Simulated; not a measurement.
# VRe: a relaxation

Wanted: a converged relaxation for VRe, and a check of what comes out. The structure is shown as the input types it.

Method: DFT, r2SCAN, PAW with the program's default frozen-core files, scalar-relativistic; relaxation of cell and atoms.

### Step 1. Starting point

The structure is orthorhombic, space group Cmmm (No. 65). Conventional cell: a = 3.030 Å, b = 4.373 Å, c = 4.231 Å, α = 90.00°, β = 90.00°, γ = 90.00°. V (site symmetry mmm) has 4 Re at 2.60 Å and 4 V at 2.66 Å as nearest neighbours. Around Re (site symmetry mmm) lie 4 V at 2.60 Å and 4 Re at 2.66 Å.

As a file:

```
CELL_PARAMETERS angstrom
1.51485 -2.18667 0.00000
1.51485 2.18667 0.00000
0.00000 0.00000 4.23057
ATOMIC_POSITIONS crystal
V 0.50000 0.50000 0.50000
Re 0.00000 0.00000 0.00000
```

### Step 2. The run

The input, input.yaml:

```yaml
crystal:
  lattice:
    - [1.51484665, -2.1866679986, 0.0]
    - [1.51484665, 2.1866679986, 0.0]
    - [0.0, 0.0, 4.2305703037]
  atoms:
    - { symbol: V, position: [0.5, 0.5, 0.5] }
    - { symbol: Re, position: [0.0, 0.0, 0.0] }
kpoints:
  mp_grid: { grid: [16, 16, 10] }
scf:
  occupations: { method: fermi_dirac, width: 0.05 }
  max_iter: 80
hamiltonian:
  xc: r2scan
  pseudopotentials: { kind: paw }
relax:
  f_tol: 0.002
  max_steps: 80
  cell: {}
output:
  forces: true
  stress: true
basis:
  ecutrho_ratio: 0
```

Launch:

```sh
> dft run input.yaml --threads 1 --pin off --max-ram 3072MiB --backend cpu --events-out ev --progress --plain --runs-dir out
```

The program printed:

```text
Error: invalid value for `basis.ecutrho_ratio`: must be in [1, 1024]; got 0
```

Wall time 0.19 s (1 thread of Arm Neoverse V2, shared host); peak memory 0.081 GiB.

### Step 3. What went wrong

The run ended at the input check. Its message: «invalid value for `basis.ecutrho_ratio`: must be in [1, 1024]; got 0»

Look at the input: basis.ecutrho_ratio is 0. A value lies outside the range that the key allows.

The cure: delete basis.ecutrho_ratio (the default then holds).

### Step 4. Second try

Other changes include scf.max_iter.

input.yaml, as its differences from that of step 2:

```diff
@@ -12,3 +12,2 @@
   occupations: { method: fermi_dirac, width: 0.05 }
-  max_iter: 80
 hamiltonian:
@@ -23,3 +22 @@
   stress: true
-basis:
-  ecutrho_ratio: 0
```

Launch:

```sh
> dft run input.yaml --threads 1 --pin off --max-ram 3072MiB --backend cpu --events-out ev --progress --plain --runs-dir out
```

The main lines of its log:

```text
[...]
Basis set: ecut = 500 eV, 713 PW (Γ), exchange–correlation on 80×80×128 points (64 copies of the dense FFT grid, shifted against one another)
[...]
k-points: 438 of 2560
[...]
SCF iter   1: F=—  HF=-13798.538781 eV  |F-HF|=—  |Δ(HF+E_count)|=         —  Δρ=2.43e-2  dr2=2.15e-1  dr2_τ=1.32e-1  ethr=1.77e-3  ⟨swp⟩=5.4  Hψ=34418  notcnv=0
preconditioner: auto → none  [metal: Δε(μ)=0.018 eV  Ē_g=5.192 eV  σ=0.050 eV  W_gap=0.09  n_scr=6 (ndim 8)  ℏωp=24.3 eV  f_vac=0.000  D(μ)=1.01/eV (n_scr^D=6)  sad-step TF]
SCF iter   2: F=—  HF=-13798.573117 eV  |F-HF|=—  |Δ(HF+E_count)|=   3.43e-2  Δρ=1.78e-2  dr2=1.51e-1  dr2_τ=1.82e-2  ethr=7.67e-4  ⟨swp⟩=2.3  Hψ=14518  notcnv=0  defer=16
[...]
relax step   1: F+E_penalty+E_count = -13798.56290753 eV  Δ(F+E_penalty+E_count) = +0.000e0 eV  max|allowed force component| = 3.205e-30 eV/Å  Δτ_max = 0.0000 Å  P = -1.786 GPa  Ω = 28.027 Å³  (8 SCF iters, dr2 threshold 1.00e-7 eV, accepted)
[...]
Basis set: ecut = 500 eV, 705 PW (Γ), exchange–correlation on 80×80×128 points (64 copies of the dense FFT grid, shifted against one another)
[...]
relax step   2: F+E_penalty+E_count = -13798.56251918 eV  Δ(F+E_penalty+E_count) = +3.883e-4 eV  max|allowed force component| = 2.445e-29 eV/Å  Δτ_max = 0.0000 Å  P = +2.148 GPa  Ω = 27.663 Å³  energy of the carried Pulay correction = +1.134e-4 eV  (6 SCF iter
[...]
relax step   3: F+E_penalty+E_count = -13798.56397386 eV  Δ(F+E_penalty+E_count) = -1.066e-3 eV  max|allowed force component| = 3.057e-30 eV/Å  Δτ_max = 0.0000 Å  P = +0.005 GPa  Ω = 27.858 Å³  energy of the carried Pulay correction = +5.223e-5 eV  (11 SCF ite
[...]
relax step   4: F+E_penalty+E_count = -13798.56397469 eV  Δ(F+E_penalty+E_count) = -8.271e-7 eV  max|allowed force component| = 7.652e-29 eV/Å  Δτ_max = 0.0000 Å  P = -0.015 GPa  Ω = 27.860 Å³  energy of the carried Pulay correction = +5.183e-5 eV  (5 SCF iter
[...]
relax step   5: F+E_penalty+E_count = -13798.56397669 eV  Δ(F+E_penalty+E_count) = -2.004e-6 eV  max|allowed force component| = 6.114e-30 eV/Å  Δτ_max = 0.0000 Å  P = -0.000 GPa  Ω = 27.859 Å³  energy of the carried Pulay correction = +5.218e-5 eV  (5 SCF iter
[...]
SCF iter   4: F=—  HF=-13798.563925 eV  |F-HF|=—  |Δ(HF+E_count)|=   5.15e-9  Δρ=1.21e-6  dr2=6.16e-10  dr2_τ=3.65e-11  ethr=6.94e-12  ⟨swp⟩=2.1  Hψ=12878  notcnv=0
SCF iter   5: F=-13798.563925 eV  HF=-13798.563925 eV  |F-HF|=0.00e0  |Δ(HF+E_count)|=  4.37e-11  Δρ=4.01e-7  dr2=1.10e-11  dr2_τ=6.90e-12  ethr=1.00e-12  ⟨swp⟩=4.2  Hψ=32782  notcnv=0
[...]
relax step   6: F+E_penalty+E_count = -13798.56392490 eV  Δ(F+E_penalty+E_count) = +5.179e-5 eV  max|allowed force component| = 3.057e-30 eV/Å  Δτ_max = 0.0000 Å  P = -0.002 GPa  Ω = 27.859 Å³  stress off target by 2.70e-3 GPa  SCF on the basis re-selected at 
[...]
SCF converged after 5 iterations
Free energy (F): -13798.563925 eV
[...]
E sigma→0 (E₀):  -13798.559858 eV
[...]
Fermi energy:    21.111977 eV
[...]
  P = ⅓ Tr σ = -0.0017 GPa (-0.017 kbar)
--- Relaxed structure (5 steps of the walk, 4 accepted, 1 SCFs on fresh bases) ---
[...]
```

Run time: 1.9 min. Hardware: 1 thread of Arm Neoverse V2, shared host; peak memory 0.58 GiB.

### Step 5. What came out

| quantity | value |
| --- | --- |
| first try | refused |
| cause | value out of range |
| second try | converged |
| energy (zero set by the potentials) | -13798.5639 eV |
| pressure | 0.00 GPa |
| gap on the mesh | none (metal on this mesh) |
| largest force | 0.000 eV/Å |

In words: The mended input goes through.
